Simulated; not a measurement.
# Ti3Sn: structure and electronic properties, part 3 of 4

Aim: for Ti3Sn, find the equilibrium cell and see whether it has a gap, which orbitals make up the states near it and how charge is shared.

DFT LDA, scalar-relativistic, plane waves, PAW. Earlier steps stand in the parts before.

## (4) The relaxation

File input.yaml:

```yaml
crystal:
  lattice:
    - [5.7791938173, 0.0, 0.0]
    - [-2.8895969086, 5.0049286591, 0.0]
    - [0.0, 0.0, 4.6423154241]
  atoms:
    - { symbol: Ti, position: [0.1642535134, 0.3285070268, 0.75] }
    - { symbol: Ti, position: [0.6714929732, 0.8357464866, 0.75] }
    - { symbol: Ti, position: [0.1642535134, 0.8357464866, 0.75] }
    - { symbol: Ti, position: [0.8357464866, 0.6714929732, 0.25] }
    - { symbol: Ti, position: [0.3285070268, 0.1642535134, 0.25] }
    - { symbol: Ti, position: [0.8357464866, 0.1642535134, 0.25] }
    - { symbol: Sn, position: [0.6666666667, 0.3333333333, 0.75] }
    - { symbol: Sn, position: [0.3333333333, 0.6666666667, 0.25] }
basis:
  ecutwfc: 420
kpoints:
  mp_grid: { grid: [9, 9, 8] }
hamiltonian:
  xc: lda
scf:
  occupations: { method: gaussian, width: 0.1 }
output:
  forces: true
  stress: true
  eigenvalues: true
relax:
  adjacent_minimum: "off"
  f_tol: 0.005
  max_steps: 80
  cell: { stress_tol: 0.05 }
```

Launch:

```console
dft run input.yaml --threads 2 --pin off --max-ram 5120MiB --backend cpu --events-out ev --progress --plain --runs-dir out
```

Standard output:

```text
Warning: RAYON_NUM_THREADS=2 ignored (pool sized by the plan → 2); use --threads N
Engine: dft, x86_64-unknown-linux-gnu
Pseudopotentials: kind: paw
Pseudopotential: Ti, paw, valence charge 12, recommended cutoff 420 eV (normal), Ti.paw
Pseudopotential: Sn, paw, valence charge 14, recommended cutoff 420 eV (normal), Sn.paw
Functional definition: SPW92
  exchange = slater_x
  correlation = pw_c
Crystal: 8 atoms, lattice volume = 134.276 Å³
Basis set: ecut = 420 eV, 2643 PW (Γ)
Bands: 60, of which v1, the nominal top of the filled ones, is band 50 counted from 1 (49 counted from 0)
Symmetry: 24 space group operations
Space group: P63/mmc (ITA 194), of the structure as read, at distance tolerance 5.1e-5 Å
k-points: 60 of 648
Non-local potential: Ti, projectors of the file, l = 0: 3, l = 1: 2, l = 2: 3, l = 3: 1
Non-local potential: Sn, projectors of the file, l = 0: 2, l = 1: 2, l = 2: 2, l = 3: 2
PAW form: soft (Blöchl's): semilocal exchange-correlation on the pseudo side does not see the compensation charge
PAW frozen core: Ti, regenerated for the run's functional, and the local potential with it (the file was generated under x = pbe(κ = 0.804, μ = 0.2195149727645171), c = pbe(β = 0.06672455060314922))
PAW frozen core: Sn, regenerated for the run's functional, and the local potential with it (the file was generated under x = pbe(κ = 0.804, μ = 0.2195149727645171), c = pbe(β = 0.06672455060314922))
PAW one-centre angular grid: Ti, 590 points (default); XC on 64 Gauss nodes
PAW one-centre angular grid: Sn, 590 points (default); XC on 64 Gauss nodes
Initial density: superposition of atomic densities (neutral atoms: chi_scale 0, normalization atom), corrected by the library's trained network
Initial wavefunctions: pseudopotential atomic-orbital guess
Functional: x = slater, c = lda
SCF iter   1: F=—  HF=-26463.802632 eV  |F-HF|=—  |Δ(HF+E_count)|=         —  Δρ=8.25e-3  dr2=5.02e-2  ethr=1.77e-3  ⟨swp⟩=6.8  Hψ=14702  notcnv=0
preconditioner: auto → Kerker (q_TF=auto, 2.598 Å⁻¹)  [metal: Δε(μ)=0.011 eV  Ē_g=10.785 eV  σ=0.100 eV  W_gap=0.06  n_scr=44 (ndim 8)  ℏωp=23.1 eV  f_vac=0.000  D(μ)=8.26/eV (n_scr^D=82)]
SCF iter   2: F=—  HF=-26463.788207 eV  |F-HF|=—  |Δ(HF+E_count)|=   1.44e-2  Δρ=3.67e-3  dr2=1.06e-2  ethr=5.02e-5  ⟨swp⟩=3.0  Hψ=7243  notcnv=0  defer=128
SCF iter   3: F=—  HF=-26463.785625 eV  |F-HF|=—  |Δ(HF+E_count)|=   2.58e-3  Δρ=7.23e-4  dr2=6.97e-4  ethr=1.06e-5  ⟨swp⟩=2.6  Hψ=5682  notcnv=0  defer=128
SCF iter   4: F=—  HF=-26463.785512 eV  |F-HF|=—  |Δ(HF+E_count)|=   1.13e-4  Δρ=1.32e-4  dr2=3.66e-5  ethr=6.97e-7  ⟨swp⟩=2.0  Hψ=4441  notcnv=0  defer=128
SCF iter   5: F=—  HF=-26463.785500 eV  |F-HF|=—  |Δ(HF+E_count)|=   1.18e-5  Δρ=3.89e-5  dr2=2.39e-6  ethr=3.66e-8  ⟨swp⟩=2.4  Hψ=5141  notcnv=0  defer=128
SCF iter   6: F=—  HF=-26463.785499 eV  |F-HF|=—  |Δ(HF+E_count)|=   1.00e-6  Δρ=1.26e-5  dr2=3.21e-7  ethr=2.39e-9  ⟨swp⟩=2.0  Hψ=6131  notcnv=0  defer=128
SCF iter   7: F=-26463.785499 eV  HF=-26463.785499 eV  |F-HF|=5.44e-9  |Δ(HF+E_count)|=   7.32e-8  Δρ=3.53e-6  dr2=1.15e-8  ethr=1.00e-10  ⟨swp⟩=10.7  Hψ=14349  notcnv=0
SCF 1 converged in 7 iterations: F = -26463.785499 eV  dr2 = 1.15e-8
relax step   1: F+E_penalty+E_count = -26463.78549923 eV  Δ(F+E_penalty+E_count) = +0.000e0 eV  max|allowed force component| = 4.183e-2 eV/Å  Δτ_max = 0.0000 Å  P = +0.136 GPa  Ω = 134.276 Å³  (7 SCF iters, dr2 threshold 1.00e-7 eV, accepted)
Crystal: 8 atoms, lattice volume = 134.655 Å³
Basis set: ecut = 420 eV, 2667 PW (Γ)
Initial density: handed on by an earlier stage of this run
Initial wavefunctions: those handed on with the density
iter 1 solved again at ethr=3.89e-6 eV; its pass at ethr=3.10e-3 eV (dr2=3.89e-3 eV) is discarded
SCF iter   1: F=—  HF=-26463.786753 eV  |F-HF|=—  |Δ(HF+E_count)|=         —  Δρ=1.11e-3  dr2=3.91e-3  ethr=3.89e-6  ⟨swp⟩=2.1  Hψ=16482  notcnv=0
preconditioner: auto → Kerker (q_TF=auto, 2.596 Å⁻¹)  [metal: Δε(μ)=0.022 eV  Ē_g=10.751 eV  σ=0.100 eV  W_gap=0.12  n_scr=44 (ndim 8)  ℏωp=23.1 eV  f_vac=0.000  D(μ)=8.64/eV (n_scr^D=82)]
SCF iter   2: F=—  HF=-26463.786154 eV  |F-HF|=—  |Δ(HF+E_count)|=   5.99e-4  Δρ=6.65e-4  dr2=1.73e-3  ethr=3.89e-6  ⟨swp⟩=1.3  Hψ=3639  notcnv=0
SCF iter   3: F=—  HF=-26463.785677 eV  |F-HF|=—  |Δ(HF+E_count)|=   4.77e-4  Δρ=1.00e-4  dr2=2.29e-5  ethr=1.73e-6  ⟨swp⟩=2.0  Hψ=4573  notcnv=0
SCF iter   4: F=—  HF=-26463.785668 eV  |F-HF|=—  |Δ(HF+E_count)|=   8.60e-6  Δρ=4.04e-5  dr2=1.62e-6  ethr=2.29e-8  ⟨swp⟩=2.0  Hψ=4597  notcnv=0
iter 5 did not close the SCF: its close was put off for the readings that it lacked (scf_convergence_deferred on its scf_iter line)
SCF iter   5: F=-26463.785668 eV  HF=-26463.785668 eV  |F-HF|=1.05e-7  |Δ(HF+E_count)|=   3.12e-7  Δρ=1.04e-5  dr2=1.59e-7  ethr=1.62e-9  ⟨swp⟩=2.1  Hψ=5858  notcnv=0
SCF iter   6: F=-26463.785668 eV  HF=-26463.785668 eV  |F-HF|=5.16e-9  |Δ(HF+E_count)|=   4.49e-8  Δρ=2.56e-6  dr2=1.00e-8  ethr=1.59e-10  ⟨swp⟩=2.1  Hψ=11615  notcnv=0
SCF 2 converged in 6 iterations: F = -26463.785668 eV  dr2 = 1.00e-8
relax step   2: F+E_penalty+E_count = -26463.78566800 eV  Δ(F+E_penalty+E_count) = -1.688e-4 eV  max|allowed force component| = 3.367e-2 eV/Å  Δτ_max = 0.0065 Å  P = -0.246 GPa  Ω = 134.655 Å³  energy of the carried Pulay correction = -1.263e-4 eV  (6 SCF iters, dr2 threshold 7.38e-7 eV, accepted)
Crystal: 8 atoms, lattice volume = 134.392 Å³
iter 1 solved again at ethr=7.14e-7 eV; its pass at ethr=3.10e-3 eV (dr2=7.14e-4 eV) is discarded
SCF iter   1: F=—  HF=-26463.786718 eV  |F-HF|=—  |Δ(HF+E_count)|=         —  Δρ=4.83e-4  dr2=7.12e-4  ethr=7.14e-7  ⟨swp⟩=2.0  Hψ=16289  notcnv=0
preconditioner: auto → Kerker (q_TF=auto, 2.597 Å⁻¹)  [metal: Δε(μ)=0.023 eV  Ē_g=10.759 eV  σ=0.100 eV  W_gap=0.13  n_scr=44 (ndim 8)  ℏωp=23.1 eV  f_vac=0.000  D(μ)=8.51/eV (n_scr^D=82)]
SCF iter   2: F=—  HF=-26463.786609 eV  |F-HF|=—  |Δ(HF+E_count)|=   1.08e-4  Δρ=2.90e-4  dr2=3.16e-4  ethr=7.12e-7  ⟨swp⟩=1.3  Hψ=3627  notcnv=0
SCF iter   3: F=—  HF=-26463.786513 eV  |F-HF|=—  |Δ(HF+E_count)|=   9.59e-5  Δρ=4.37e-5  dr2=4.04e-6  ethr=3.16e-7  ⟨swp⟩=2.0  Hψ=4575  notcnv=0
iter 4 did not close the SCF: its close was put off for the readings that it lacked (scf_convergence_deferred on its scf_iter line)
SCF iter   4: F=-26463.786512 eV  HF=-26463.786512 eV  |F-HF|=1.32e-7  |Δ(HF+E_count)|=   1.19e-6  Δρ=1.76e-5  dr2=3.01e-7  ethr=4.04e-9  ⟨swp⟩=2.0  Hψ=4597  notcnv=0
iter 5 did not close the SCF: its close was put off for the readings that it lacked (scf_convergence_deferred on its scf_iter line)
SCF iter   5: F=-26463.786512 eV  HF=-26463.786512 eV  |F-HF|=1.82e-8  |Δ(HF+E_count)|=   5.04e-8  Δρ=4.28e-6  dr2=2.80e-8  ethr=3.01e-10  ⟨swp⟩=3.0  Hψ=6926  notcnv=0
SCF iter   6: F=-26463.786512 eV  HF=-26463.786512 eV  |F-HF|=9.50e-10  |Δ(HF+E_count)|=   8.13e-9  Δρ=1.07e-6  dr2=1.69e-9  ethr=2.80e-11  ⟨swp⟩=1.2  Hψ=10617  notcnv=0
SCF 3 converged in 6 iterations: F = -26463.786512 eV  dr2 = 1.69e-9
relax step   3: F+E_penalty+E_count = -26463.78651203 eV  Δ(F+E_penalty+E_count) = -8.440e-4 eV  max|allowed force component| = 1.153e-3 eV/Å  Δτ_max = 0.0029 Å  P = +0.015 GPa  Ω = 134.392 Å³  energy of the carried Pulay correction = -3.858e-5 eV  (6 SCF iters, dr2 threshold 6.95e-7 eV, accepted)
Initial wavefunctions: pseudopotential atomic-orbital guess (no wavefunctions were taken with the density)
iter 1 solved again at ethr=2.47e-7 eV; its pass at ethr=3.10e-3 eV (dr2=2.47e-4 eV) is discarded
SCF iter   1: F=—  HF=-26463.786551 eV  |F-HF|=—  |Δ(HF+E_count)|=         —  Δρ=4.93e-5  dr2=7.22e-8  ethr=2.47e-7  ⟨swp⟩=3.6  Hψ=23213  notcnv=0
eigensolver tolerance schedule: the retry pair's looser diagonalisation over-reported the residual by 3425.20 of it (diagonalisation noise at 0.38 of the residual, at the tolerance the schedule requests for it); recorded, not acted on — ethr = c·dr2/N_el stays at c = 1.0e-1
preconditioner: auto → Kerker (q_TF=auto, 2.597 Å⁻¹)  [metal: Δε(μ)=0.022 eV  Ē_g=10.759 eV  σ=0.100 eV  W_gap=0.12  n_scr=44 (ndim 8)  ℏωp=23.1 eV  f_vac=0.000  D(μ)=8.52/eV (n_scr^D=82)]
SCF iter   2: F=—  HF=-26463.786555 eV  |F-HF|=—  |Δ(HF+E_count)|=   4.19e-6  Δρ=2.50e-5  dr2=1.92e-8  ethr=7.22e-11  ⟨swp⟩=3.0  Hψ=5778  notcnv=0
SCF iter   3: F=—  HF=-26463.786555 eV  |F-HF|=—  |Δ(HF+E_count)|=   4.65e-7  Δρ=1.19e-6  dr2=6.29e-10  ethr=1.92e-11  ⟨swp⟩=1.1  Hψ=3612  notcnv=0
SCF iter   4: F=—  HF=-26463.786555 eV  |F-HF|=—  |Δ(HF+E_count)|=  4.00e-10  Δρ=2.40e-7  dr2=8.24e-11  ethr=1.00e-12  ⟨swp⟩=3.0  Hψ=6962  notcnv=0
iter 5 did not close the SCF: its close was put off for the readings that it lacked (scf_convergence_deferred on its scf_iter line)
SCF iter   5: F=-26463.786555 eV  HF=-26463.786555 eV  |F-HF|=3.64e-12  |Δ(HF+E_count)|=  2.18e-11  Δρ=6.01e-8  dr2=9.33e-12  ethr=1.00e-12  ⟨swp⟩=1.0  Hψ=3600  notcnv=0
iter 6 did not close the SCF: its close was put off for the readings that it lacked (scf_convergence_deferred on its scf_iter line)
SCF iter   6: F=-26463.786555 eV  HF=-26463.786555 eV  |F-HF|=0.00e0  |Δ(HF+E_count)|=    0.00e0  Δρ=3.44e-8  dr2=1.79e-12  ethr=1.00e-12  ⟨swp⟩=1.0  Hψ=3600  notcnv=0
iter 7 did not close the SCF: its close was put off for the readings that it lacked (scf_convergence_deferred on its scf_iter line)
SCF iter   7: F=-26463.786555 eV  HF=-26463.786555 eV  |F-HF|=0.00e0  |Δ(HF+E_count)|=    0.00e0  Δρ=1.30e-8  dr2=2.45e-13  ethr=1.00e-12  ⟨swp⟩=1.0  Hψ=3600  notcnv=0
iter 8 did not close the SCF: its close was put off for the readings that it lacked (scf_convergence_deferred on its scf_iter line)
SCF iter   8: F=-26463.786555 eV  HF=-26463.786555 eV  |F-HF|=0.00e0  |Δ(HF+E_count)|=  7.28e-12  Δρ=5.86e-9  dr2=4.94e-14  ethr=1.00e-12  ⟨swp⟩=1.0  Hψ=3600  notcnv=0
SCF iter   9: F=-26463.786555 eV  HF=-26463.786555 eV  |F-HF|=3.64e-12  |Δ(HF+E_count)|=  7.28e-12  Δρ=2.16e-9  dr2=6.97e-15  ethr=1.00e-12  ⟨swp⟩=1.1  Hψ=7571  notcnv=0
SCF 4 converged in 9 iterations: F = -26463.786555 eV  dr2 = 6.97e-15
relax step   4: F+E_penalty+E_count = -26463.78655518 eV  Δ(F+E_penalty+E_count) = -4.315e-5 eV  max|allowed force component| = 1.159e-3 eV/Å  Δτ_max = 0.0000 Å  P = +0.015 GPa  Ω = 134.392 Å³  stress off target by 1.77e-2 GPa  SCF on the basis re-selected at this cell (its energy is not comparable with the rows above)  (9 SCF iters)
basis re-selected at this cell: Δ(F+E_penalty+E_count) = -4.315e-5 eV, ΔP = +0.000 GPa vs the last step (what re-selecting the basis moved, of the pressure what is left beyond the Pulay correction that the steps carried, after the strain that the cell walked since its last selection, with what the two solves' SCF thresholds leave and, on support functions, any second-order correction that the steps lacked; it is no measure of the basis error at this ecutwfc). This SCF's stress stands 1.77e-2 GPa from its target on what of the cell is left free (relax.cell.stress_tol is 5.00e-2 GPa) and its largest allowed force component is 1.16e-3 eV/Å (relax.f_tol is 5.00e-3 eV/Å): within both
SCF converged after 9 iterations
Free energy (F): -26463.786555 eV
Harris-Foulkes:  -26463.786555 eV  (|F-HF|=3.64e-12)
Internal energy: -26463.743971 eV  (E = F + TS)
E sigma→0 (E₀):  -26463.765263 eV
Entropy (-TS):   -0.042584 eV (-5.323 meV/atom)
Fermi energy:    14.873343 eV
--- Per-component energies (eV) ---
  E_band       = -865.226916
  E_kinetic    = 2029.766341
  E_local      = -5787.912304  (includes V_loc(G=0)·N_el)
  E_nonlocal   = 21.620320
  E_hartree    = 2781.026852
  E_xc         = -1344.162248
  E_vxc        = -935.666222  (∫ρ·V_xc dr)
  E_paw        = -13993.018345  (= ΣΔE_a)
  E_vpaw       = -1755.089371  (= ΣTr[D̂ρ^β])
  E_aug_tail   = 0.000611  (compensation charges beyond the density's cutoff)
  E_ewald      = -10173.870696
  E_core_change = 2.805498  (= ΣΔE_core)
  E_smearing   = -0.042584  (= −TS)
  E_closure    = -0.000000  (closes the sum)
  Σ components = -26463.786555   (vs F -26463.786555, Δ=0.00e0)
--- Forces (eV/Å), atoms counted from 1 ---
  atom   1  Ti     0.00000000     0.00115882     0.00000000
  atom   2  Ti    -0.00100356    -0.00057941     0.00000000
  atom   3  Ti     0.00100356    -0.00057941     0.00000000
  atom   4  Ti    -0.00000000    -0.00115882     0.00000000
  atom   5  Ti     0.00100356     0.00057941     0.00000000
  atom   6  Ti    -0.00100356     0.00057941     0.00000000
  atom   7  Sn     0.00000000    -0.00000000     0.00000000
  atom   8  Sn    -0.00000000     0.00000000     0.00000000
  max |Σ_I F_I| component: 5.75e-18 eV/Å
--- Stress (GPa, compression-positive) ---
        0.017708       0.000000       0.000000
        0.000000       0.017708       0.000000
        0.000000       0.000000       0.010292
  P = ⅓ Tr σ = 0.0152 GPa (0.152 kbar)
--- Band table (eV; the first three rows and the last of 60) ---
  k-point 0: bands = ["-41.2507", "-41.1499", "-41.1499", "-41.1382", "-41.0957", "-41.0957", "-18.1087", "-18.0572", "-17.9629", "-17.9629", "-17.9161", "-17.8971", "-17.8971", "-17.8929", "-17.8929", "-17.7709", "-17.6207", "-17.6207", "-17.5810", "-17.5364", "-17.4791", "-17.4791", "-17.4664", "-17.4664", "-6.0562", "-6.0562", "-6.0459", "-6.0459", "-6.0401", "-6.0352", "-6.0352", "-6.0298", "-6.0061", "-6.0061", "5.0558", "7.2237", "11.6190", "11.7063", "11.7063", "12.1679", "12.1679", "12.3738", "12.8895", "13.4601", "13.4601", "13.5659", "13.8309", "13.8309", "13.9916", "14.4306", "15.2467", "15.3272", "15.3272", "15.3738", "15.3738", "16.6548", "16.6548", "16.8987", "16.8987", "16.9363"]
  k-point 1: bands = ["-41.2464", "-41.1479", "-41.1479", "-41.1425", "-41.0977", "-41.0977", "-18.0992", "-18.0554", "-18.0015", "-18.0015", "-17.9170", "-17.9170", "-17.9099", "-17.8405", "-17.8405", "-17.7637", "-17.6130", "-17.6130", "-17.5883", "-17.5554", "-17.4789", "-17.4789", "-17.4674", "-17.4674", "-6.0560", "-6.0560", "-6.0492", "-6.0492", "-6.0394", "-6.0317", "-6.0317", "-6.0298", "-6.0074", "-6.0074", "5.1560", "7.1744", "11.6155", "11.7499", "11.7499", "12.0211", "12.2847", "12.2847", "12.7192", "13.5175", "13.5175", "13.6991", "13.6991", "13.8462", "14.1002", "14.5173", "15.2538", "15.2538", "15.3361", "15.3781", "15.3781", "16.6672", "16.6672", "16.7531", "16.7531", "16.8056"]
  k-point 2: bands = ["-41.2343", "-41.1548", "-41.1420", "-41.1420", "-41.1036", "-41.1036", "-18.0765", "-18.0508", "-18.0415", "-18.0415", "-17.9626", "-17.9626", "-17.8874", "-17.7617", "-17.7617", "-17.7434", "-17.6092", "-17.6085", "-17.6018", "-17.6018", "-17.4789", "-17.4789", "-17.4702", "-17.4702", "-6.0557", "-6.0557", "-6.0536", "-6.0536", "-6.0375", "-6.0299", "-6.0266", "-6.0266", "-6.0109", "-6.0109", "5.4407", "7.0189", "11.3772", "11.4627", "11.8864", "11.8864", "12.6171", "12.6171", "12.7587", "13.3608", "13.3608", "13.6730", "13.6730", "14.1313", "14.2519", "14.7276", "15.0780", "15.0780", "15.2682", "15.2682", "15.5993", "16.5182", "16.5669", "16.5669", "16.6089", "16.6089"]
  k-point 59: bands = ["-41.1651", "-41.1651", "-41.1525", "-41.1525", "-41.1228", "-41.1228", "-18.0316", "-18.0316", "-17.9850", "-17.9850", "-17.9221", "-17.9221", "-17.7754", "-17.7754", "-17.6937", "-17.6937", "-17.6542", "-17.6542", "-17.6525", "-17.6525", "-17.5978", "-17.5978", "-17.5106", "-17.5106", "-6.0423", "-6.0423", "-6.0381", "-6.0381", "-6.0264", "-6.0264", "-6.0230", "-6.0230", "-6.0205", "-6.0205", "6.9022", "6.9022", "10.1364", "10.1364", "11.2144", "11.2144", "12.8712", "12.8712", "12.8982", "12.8982", "14.0771", "14.0771", "14.2454", "14.2454", "14.5173", "14.5173", "15.1984", "15.1984", "15.4377", "15.4377", "15.6055", "15.6055", "16.4484", "16.4484", "16.5640", "16.5640"]
--- Relaxed structure (3 steps of the walk, 3 accepted, 1 SCFs on fresh bases) ---
  F+E_penalty+E_count = -26463.78655518 eV   max|allowed force component| = 1.159e-3 eV/Å   (the final SCF, on the basis selected at the relaxed cell)
  cell:  # Å, volume = 134.3918 Å³
    - [5.774371245164141, -2.884345207227753e-11, 0.0]
    - [-2.8871856225570913, 5.000752189208949, 0.0]
    - [0.0, 0.0, 4.65406769708023]
  atoms:
    - { symbol: Ti, position: [0.16389629073276826, 0.3277925814655365, 0.75] }
    - { symbol: Ti, position: [0.6722074185344635, 0.8361037092672315, 0.75] }
    - { symbol: Ti, position: [0.16389629073276818, 0.8361037092672314, 0.75] }
    - { symbol: Ti, position: [0.8361037092672317, 0.6722074185344634, 0.25] }
    - { symbol: Ti, position: [0.32779258146553647, 0.16389629073276824, 0.25] }
    - { symbol: Ti, position: [0.8361037092672318, 0.16389629073276824, 0.25] }
    - { symbol: Sn, position: [0.6666666666666667, 0.3333333333333333, 0.75] }
    - { symbol: Sn, position: [0.33333333333333337, 0.6666666666666667, 0.25] }
```

Wall time 1.7 min (2 threads of AMD EPYC (Zen 3), shared host); peak memory 0.71 GiB.

The steps of the relaxation:

```csv
step,energy from step 1 (eV/cell),largest force component (eV/Å),pressure (GPa),volume (Å³)
1,0.0000,0.0418,0.14,134.28
2,-0.0002,0.0337,-0.25,134.65
3,-0.0010,0.0012,0.01,134.39
4,-0.0011,0.0012,0.02,134.39
```

Step 1 is the start. Step 4 repeats the geometry before it on a plane-wave basis chosen anew for that cell, so its energy need not be comparable with the rows above.

|  | before | after | change |
| --- | --- | --- | --- |
| a (Å) | 5.779 | 5.774 | -0.1 % |
| b (Å) | 5.779 | 5.774 | -0.1 % |
| c (Å) | 4.642 | 4.654 | +0.3 % |
| volume (Å³/atom) | 16.78 | 16.80 | +0.1 % |
| shortest distance (Å) | 2.844 | 2.839 | -0.2 % |
| space group (0.01 Å) | P6_3/mmc | P6_3/mmc | same |

The run keeps the 24 symmetry operations of the start, so it could not have lowered the symmetry.

(Continued in part 4 of 4.)
